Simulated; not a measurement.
# SbRh (database structure): how the settings move a single-point run

How sensitive is a single-point run of SbRh (database structure) to its settings? A reference run comes first, then four runs with altered input.

Computed with an electronic-structure code (reference: DFT PBE, plane waves, PAW, scalar-relativistic, no spin polarisation, unless a step's input says otherwise).

## Step 1: The starting structure

Symmetry: Pnma, No. 62, orthorhombic system. The conventional cell has a = 5.938 Å, b = 3.867 Å, c = 6.318 Å, α = 90.00°, β = 90.00°, γ = 90.00°. Rh (site symmetry m) is surrounded by 6 Sb at 2.58 to 2.74 Å. Around Sb (site symmetry m) lie 6 Rh at 2.58 to 2.74 Å.

Structure file:

```cif
data_structure
_symmetry_space_group_name_H-M 'P 1'
_symmetry_Int_Tables_number 1
_cell_length_a 6.3179
_cell_length_b 5.9378
_cell_length_c 3.8667
_cell_angle_alpha 90.000
_cell_angle_beta 90.000
_cell_angle_gamma 90.000
_cell_volume 145.06
loop_
_atom_site_label
_atom_site_type_symbol
_atom_site_fract_x
_atom_site_fract_y
_atom_site_fract_z
_atom_site_occupancy
Rh1 Rh 0.19200 0.01000 0.25000 1
Rh2 Rh 0.80800 0.99000 0.75000 1
Rh3 Rh 0.69200 0.49000 0.75000 1
Rh4 Rh 0.30800 0.51000 0.25000 1
Sb1 Sb 0.59000 0.19500 0.25000 1
Sb2 Sb 0.41000 0.80500 0.75000 1
Sb3 Sb 0.09000 0.30500 0.75000 1
Sb4 Sb 0.91000 0.69500 0.25000 1
```

## Step 2: Baseline

Contents of input.yaml:

```yaml
crystal:
  lattice:
    - [6.31785215, 0.0, 0.0]
    - [0.0, 5.93776346, 0.0]
    - [0.0, 0.0, 3.86672903]
  atoms:
    - { symbol: Rh, position: [0.192, 0.01, 0.25] }
    - { symbol: Rh, position: [0.808, 0.99, 0.75] }
    - { symbol: Rh, position: [0.692, 0.49, 0.75] }
    - { symbol: Rh, position: [0.308, 0.51, 0.25] }
    - { symbol: Sb, position: [0.59, 0.195, 0.25] }
    - { symbol: Sb, position: [0.41, 0.805, 0.75] }
    - { symbol: Sb, position: [0.09, 0.305, 0.75] }
    - { symbol: Sb, position: [0.91, 0.695, 0.25] }
  symmetry: { tolerance: 0.0003 }
kpoints:
  mp_grid: { grid: [3, 3, 5], shift: [0, 0, 0] }
magnetization:
  spin_polarized: false
scf:
  occupations: { method: fermi_dirac, width: 0.0735 }
hamiltonian:
  pseudopotentials: { kind: paw }
  xc: pbe
basis:
  ecutwfc: 420
output:
  forces: true
  stress: true
  eigenvalues: true
  write_density: true
  write_potential: true
  elf: true
  volumetric_format: npy
```

The run is started by

```sh
dft run input.yaml --threads 1 --pin off --max-ram 2560MiB --backend cpu --events-out ev --progress --plain --runs-dir out
```

The program printed (excerpt; [...] marks lines left out):

```text
Warning: RAYON_NUM_THREADS=1 ignored (pool sized by the plan → 1); use --threads N
[...]
Pseudopotentials: kind: paw
Pseudopotential: Rh, paw, valence charge 17, recommended cutoff 420 eV (normal), Rh.paw
Pseudopotential: Sb, paw, valence charge 15, recommended cutoff 420 eV (normal), Sb.paw
Functional definition: PBE
[...]
Crystal: 8 atoms, lattice volume = 145.056 Å³
Basis set: ecut = 420 eV, 2855 PW (Γ), exchange–correlation on 90×80×54 points (8 copies of the dense FFT grid, shifted against one another)
Bands: 77, of which v1, the nominal top of the filled ones, is band 64 counted from 1 (63 counted from 0)
Symmetry: 8 space group operations
Space group: Pnma (ITA 62), of the structure as read, at distance tolerance 1.6e-3 Å
k-points: 12 of 45
[...]
SCF iter   1: F=—  HF=-51553.107835 eV  |F-HF|=—  |Δ(HF+E_count)|=         —  Δρ=5.52e-3  dr2=2.44e-2  ethr=1.77e-3  ⟨swp⟩=5.8  Hψ=3374  notcnv=0  defer=12
[...]
SCF iter   7: F=-51553.106502 eV  HF=-51553.106502 eV  |F-HF|=1.23e-8  |Δ(HF+E_count)|=   1.59e-9  Δρ=7.31e-6  dr2=4.77e-8  ethr=7.81e-11  ⟨swp⟩=13.2  Hψ=6291  notcnv=0
[...]
SCF converged after 7 iterations
Free energy (F): -51553.106502 eV
[...]
E sigma→0 (E₀):  -51553.076840 eV
Entropy (-TS):   -0.059323 eV (-7.415 meV/atom)
Fermi energy:    17.673417 eV
[...]
--- Forces (eV/Å), atoms counted from 1 ---
  atom   1  Rh     0.12188960    -0.04076096    -0.00000000
  atom   2  Rh    -0.12188960     0.04076096     0.00000000
  atom   3  Rh     0.12188960     0.04076096    -0.00000000
  atom   4  Rh    -0.12188960    -0.04076096     0.00000000
  atom   5  Sb     0.13606194    -0.12294156    -0.00000000
  atom   6  Sb    -0.13606194     0.12294156     0.00000000
  atom   7  Sb     0.13606194     0.12294156    -0.00000000
  atom   8  Sb    -0.13606194    -0.12294156     0.00000000
[...]
--- Stress (GPa, compression-positive) ---
        7.317734      -0.000000      -0.000000
       -0.000000       8.550129      -0.000000
       -0.000000      -0.000000       6.488593
  P = ⅓ Tr σ = 7.4522 GPa (74.522 kbar)
--- Band table (eV; the first three rows and the last of 12) ---
[...]
```

It took 12 s on 1 thread of Arm Neoverse V1, shared host; peak memory 0.43 GiB.

## Step 3: Changed: mp_grid.grid [4, 4, 6], mp_grid.shift [0.5, 0.5, 0.5]

Changes to input.yaml since step 2:

```diff
@@ -16,3 +16,3 @@
 kpoints:
-  mp_grid: { grid: [3, 3, 5], shift: [0, 0, 0] }
+  mp_grid: { grid: [4, 4, 6], shift: [0.5, 0.5, 0.5] }
 magnetization:
@@ -30,5 +30 @@
   eigenvalues: true
-  write_density: true
-  write_potential: true
-  elf: true
-  volumetric_format: npy
```

The run is started by

```sh
dft run input.yaml --threads 1 --pin off --max-ram 2560MiB --backend cpu --events-out ev --progress --plain --runs-dir out
```

The program printed (excerpt; [...] marks lines left out):

```text
Warning: RAYON_NUM_THREADS=1 ignored (pool sized by the plan → 1); use --threads N
[...]
[... 4 set-up lines as earlier in the session ...]
[...]
Crystal: 8 atoms, lattice volume = 145.056 Å³
Basis set: ecut = 420 eV, 2855 PW (Γ), exchange–correlation on 90×80×54 points (8 copies of the dense FFT grid, shifted against one another)
Bands: 77, of which v1, the nominal top of the filled ones, is band 64 counted from 1 (63 counted from 0)
[... 2 set-up lines as earlier in the session ...]
k-points: 12 of 96
[...]
SCF iter   1: F=—  HF=-51553.109834 eV  |F-HF|=—  |Δ(HF+E_count)|=         —  Δρ=4.55e-3  dr2=1.64e-2  ethr=1.77e-3  ⟨swp⟩=5.8  Hψ=3378  notcnv=0  defer=10
[...]
SCF converged after 7 iterations
Free energy (F): -51553.110629 eV
[...]
E sigma→0 (E₀):  -51553.084282 eV
Entropy (-TS):   -0.052693 eV (-6.587 meV/atom)
Fermi energy:    17.644142 eV
[...]
--- Forces (eV/Å), atoms counted from 1 ---
  atom   1  Rh     0.08273167    -0.05365825    -0.00000000
  atom   2  Rh    -0.08273167     0.05365825     0.00000000
  atom   3  Rh     0.08273167     0.05365825    -0.00000000
  atom   4  Rh    -0.08273167    -0.05365825     0.00000000
  atom   5  Sb     0.16252027    -0.11613622    -0.00000000
  atom   6  Sb    -0.16252027     0.11613622     0.00000000
  atom   7  Sb     0.16252027     0.11613622     0.00000000
  atom   8  Sb    -0.16252027    -0.11613622    -0.00000000
[...]
--- Stress (GPa, compression-positive) ---
        6.889764      -0.000000      -0.000000
       -0.000000       7.850575      -0.000000
       -0.000000      -0.000000       7.156095
  P = ⅓ Tr σ = 7.2988 GPa (72.988 kbar)
--- Band table (eV; the first three rows and the last of 12) ---
[...]
```

Run time: 9.8 s. Hardware: 1 thread of Arm Neoverse V1, shared host; peak memory 0.43 GiB.

Changing the k-point mesh moves the energy by -0.5 meV/atom. Sampling errors of the energy have no fixed sign.

## Step 4: Variant: mp_grid.grid [4, 4, 8], occupations.method methfessel_paxton, occupations.width 0.2

Changes to input.yaml since step 2:

```diff
@@ -16,3 +16,3 @@
 kpoints:
-  mp_grid: { grid: [3, 3, 5], shift: [0, 0, 0] }
+  mp_grid: { grid: [4, 4, 8], shift: [0, 0, 0] }
 magnetization:
@@ -20,3 +20,3 @@
 scf:
-  occupations: { method: fermi_dirac, width: 0.0735 }
+  occupations: { method: methfessel_paxton, width: 0.2 }
 hamiltonian:
```

The run is started by

```sh
dft run input.yaml --threads 1 --pin off --max-ram 2560MiB --backend cpu --events-out ev --progress --plain --runs-dir out
```

The program printed (excerpt; [...] marks lines left out):

```text
Warning: RAYON_NUM_THREADS=1 ignored (pool sized by the plan → 1); use --threads N
[...]
[... 4 set-up lines as earlier in the session ...]
[...]
Crystal: 8 atoms, lattice volume = 145.056 Å³
Basis set: ecut = 420 eV, 2855 PW (Γ), exchange–correlation on 90×80×54 points (8 copies of the dense FFT grid, shifted against one another)
Bands: 77, of which v1, the nominal top of the filled ones, is band 64 counted from 1 (63 counted from 0)
[... 2 set-up lines as earlier in the session ...]
k-points: 45 of 128
[...]
SCF iter   1: F=—  HF=-51553.087592 eV  |F-HF|=—  |Δ(HF+E_count)|=         —  Δρ=5.29e-3  dr2=2.28e-2  ethr=1.77e-3  ⟨swp⟩=6.0  Hψ=12660  notcnv=0
[...]
Fermi energy:    17.684143 eV
Step filling:    the computed levels leave a gap of 0.0354 eV = 0.2 smearing widths at the electron count; against every level under it full and every level over it empty, smearing changes F+E_penalty+E_count by +0.078 meV and its σ→0 estimate by +0.590 meV
[...]
--- Forces (eV/Å), atoms counted from 1 ---
  atom   1  Rh     0.09602470    -0.05283455    -0.00000000
  atom   2  Rh    -0.09602470     0.05283455     0.00000000
  atom   3  Rh     0.09602470     0.05283455    -0.00000000
  atom   4  Rh    -0.09602470    -0.05283455     0.00000000
  atom   5  Sb     0.16692290    -0.12767622    -0.00000000
  atom   6  Sb    -0.16692290     0.12767622     0.00000000
  atom   7  Sb     0.16692290     0.12767622     0.00000000
  atom   8  Sb    -0.16692290    -0.12767622    -0.00000000
[...]
--- Stress (GPa, compression-positive) ---
        6.877335      -0.000000      -0.000000
       -0.000000       7.898483      -0.000000
       -0.000000      -0.000000       7.012432
  P = ⅓ Tr σ = 7.2627 GPa (72.627 kbar)
--- Band table (eV; the first three rows and the last of 45) ---
[...]
```

Run time: 43 s. Hardware: 1 thread of Arm Neoverse V1, shared host; peak memory 0.62 GiB.

Changing the k-point mesh and smearing moves the energy by -1.2 meV/atom (σ→0 values), and the largest force goes from 0.18 to 0.21 eV/Å. More than one kind of setting changed, and this run alone doesn't tell their shares apart. Cost: 43 s against 12 s.

## Step 5: Variant: occupations.method cold, occupations.width 0.001, xc lda, ecutwfc 800 eV

Changes to input.yaml since step 2:

```diff
@@ -20,8 +20,8 @@
 scf:
-  occupations: { method: fermi_dirac, width: 0.0735 }
+  occupations: { method: cold, width: 0.001 }
 hamiltonian:
   pseudopotentials: { kind: paw }
-  xc: pbe
+  xc: lda
 basis:
-  ecutwfc: 420
+  ecutwfc: "800 eV"
 output:
```

The run is started by

```sh
dft run input.yaml --threads 1 --pin off --max-ram 2560MiB --backend cpu --events-out ev --progress --plain --runs-dir out
```

The program printed (excerpt; [...] marks lines left out):

```text
Warning: RAYON_NUM_THREADS=1 ignored (pool sized by the plan → 1); use --threads N
[...]
[... 3 set-up lines as earlier in the session ...]
Functional definition: SPW92
[...]
Crystal: 8 atoms, lattice volume = 145.056 Å³
Basis set: ecut = 800 eV, 7431 PW (Γ)
Bands: 77, of which v1, the nominal top of the filled ones, is band 64 counted from 1 (63 counted from 0)
[... 2 set-up lines as earlier in the session ...]
k-points: 12 of 45
[...]
SCF iter   1: F=—  HF=-50461.861005 eV  |F-HF|=—  |Δ(HF+E_count)|=         —  Δρ=1.08e-2  dr2=9.64e-2  ethr=1.77e-3  ⟨swp⟩=6.1  Hψ=3452  notcnv=0  defer=5
[...]
Free energy (F): -50461.834277 eV
[...]
E sigma→0 (E₀):  -50461.834267 eV
Entropy (-TS):   -0.000029 eV (-0.004 meV/atom)
Fermi energy:    17.298897 eV
[...]
--- Forces (eV/Å), atoms counted from 1 ---
  atom   1  Rh     0.12287933    -0.10263745    -0.00000000
  atom   2  Rh    -0.12287933     0.10263745     0.00000000
  atom   3  Rh     0.12287933     0.10263745    -0.00000000
  atom   4  Rh    -0.12287933    -0.10263745     0.00000000
  atom   5  Sb     0.07797238     0.05013246    -0.00000000
  atom   6  Sb    -0.07797238    -0.05013246     0.00000000
  atom   7  Sb     0.07797238    -0.05013246    -0.00000000
  atom   8  Sb    -0.07797238     0.05013246     0.00000000
[...]
--- Stress (GPa, compression-positive) ---
       -2.456547      -0.000000       0.000000
       -0.000000      -1.480521      -0.000000
        0.000000      -0.000000      -3.741865
  P = ⅓ Tr σ = -2.5596 GPa (-25.596 kbar)
--- Band table (eV; the first three rows and the last of 12) ---
[...]
```

Wall time 27 s (1 thread of Arm Neoverse V1, shared host); peak memory 0.61 GiB.

A change of functional puts the total energy on another scale; the pressure goes from 7.5 to -2.6 GPa and the largest force goes from 0.18 to 0.16 eV/Å. The smearing and cutoff changed too. Cost: 6 SCF cycles against 7, 27 s against 12 s.

## Step 6: Changing settings: xc lda, hubbard.sites [{species: Rh, l: d, u_eff: 8.0}], hubbard.double_counting amf, xc_grid 3

Changes to input.yaml since step 2:

```diff
@@ -23,5 +23,7 @@
   pseudopotentials: { kind: paw }
-  xc: pbe
+  xc: lda
+  hubbard: { sites: [{ species: Rh, l: d, u_eff: 8.0 }], double_counting: amf }
 basis:
   ecutwfc: 420
+  xc_grid: 3
 output:
@@ -30,5 +32 @@
   eigenvalues: true
-  write_density: true
-  write_potential: true
-  elf: true
-  volumetric_format: npy
```

The run is started by

```sh
dft run input.yaml --threads 1 --pin off --max-ram 2560MiB --backend cpu --events-out ev --progress --plain --runs-dir out
```

The program printed (excerpt; [...] marks lines left out):

```text
Warning: RAYON_NUM_THREADS=1 ignored (pool sized by the plan → 1); use --threads N
Rh: projections on atomic orbitals take those of the free atom [Ar 3d10] 4s2 4p6 4d8 5s1, of charge +0.00 (hamiltonian.pseudopotentials.projection_atoms); the dataset's partial waves leave at most 8.9e-6 of an orbital's norm unspanned inside its sphere
Sb: projections on atomic orbitals take those of the free atom [Kr] 4d10 5s2 5p3, of charge +0.00 (hamiltonian.pseudopotentials.projection_atoms); the dataset's partial waves leave at most 3.6e-6 of an orbital's norm unspanned inside its sphere
[...]
[... 4 set-up lines as earlier in the session ...]
[...]
Crystal: 8 atoms, lattice volume = 145.056 Å³
[...]
SCF converged after 10 iterations
Free energy (F): -50463.025624 eV
[...]
E sigma→0 (E₀):  -50463.005352 eV
Entropy (-TS):   -0.040544 eV (-5.068 meV/atom)
Fermi energy:    17.287710 eV
[...]
DFT+U double counting: amf (around mean field; hamiltonian.hubbard.double_counting)
--- Forces (eV/Å), atoms counted from 1 ---
  atom   1  Rh     0.60669070    -0.11929796    -0.00000000
  atom   2  Rh    -0.60669070     0.11929796     0.00000000
  atom   3  Rh     0.60669070     0.11929796    -0.00000000
  atom   4  Rh    -0.60669070    -0.11929796     0.00000000
  atom   5  Sb     0.09784442    -0.04189125    -0.00000000
  atom   6  Sb    -0.09784442     0.04189125     0.00000000
  atom   7  Sb     0.09784442     0.04189125     0.00000000
  atom   8  Sb    -0.09784442    -0.04189125    -0.00000000
[...]
--- Stress (GPa, compression-positive) ---
       -0.763950      -0.000000       0.000000
       -0.000000       3.237460      -0.000000
        0.000000      -0.000000      -0.906785
  P = ⅓ Tr σ = 0.5222 GPa (5.222 kbar)
--- Band table (eV; the first three rows and the last of 12) ---
[...]
Occupation matrices written to <dir>
```

It took 16 s on 1 thread of Arm Neoverse V1, shared host; peak memory 0.49 GiB.

A change of functional puts the total energy on another scale; the pressure goes from 7.5 to 0.5 GPa and the largest force goes from 0.18 to 0.62 eV/Å. The Hubbard U and numerical grids changed too.

## Step 7: All runs together

```tsv
run	ending	energy change	pressure (GPa)	gap (eV)	force (eV/Å)	cycles	time
reference	converged	0	7.5	0.00	0.18	7	12 s
1: mp_grid.grid [4, 4, 6], mp_grid.shift [0.5, 0.5, 0.5]	converged	-0.5 meV/atom	7.3	0.00	0.20	7	9.8 s
2: mp_grid.grid [4, 4, 8], occupations.method methfessel_paxton, occupations.width 0.2	converged	-1.2 meV/atom (σ→0)	7.3	0.00	0.21	7	43 s
3: occupations.method cold, occupations.width 0.001, xc lda, ecutwfc 800 eV	converged	not comparable	-2.6	0.00	0.16	6	27 s
4: xc lda, hubbard.sites [{species: Rh, l: d, u_eff: 8.0}], hubbard.double_counting amf, xc_grid 3	converged	not comparable	0.5	0.00	0.62	10	16 s
```

Times don't compare one to one where runs were asked for different outputs or read a saved state (see the inputs); cycles may leave out searches for a lower state.

Residual by cycle in the longest SCF loop of each run; runs are numbered as in the table. The quantity is the density residual dr2, in eV.

```tsv
cycle	reference	run 1	run 2	run 3	run 4
1	0.0244	0.0164	0.0228	0.0964	10.2
2	0.0062	0.00411	0.00562	0.0194	0.458
3	2.8e-4	2.4e-4	3.0e-4	5.4e-4	0.205
4	2.2e-5	1.6e-5	2.0e-5	1.3e-5	0.0303
5	3.1e-6	2.3e-6	2.6e-6	7.9e-7	0.00541
6	3.0e-7	2.5e-7	2.7e-7	4.6e-8	3.3e-4
7	4.8e-8	3.6e-8	4.8e-8	-	2.4e-5
8	-	-	-	-	3.3e-6
9	-	-	-	-	3.4e-7
10	-	-	-	-	7.9e-8
```

A changed U is a change of model: its shifts are not errors of convergence. The reference leaves spin out although Rh can carry a moment, so its state need not be the lowest.
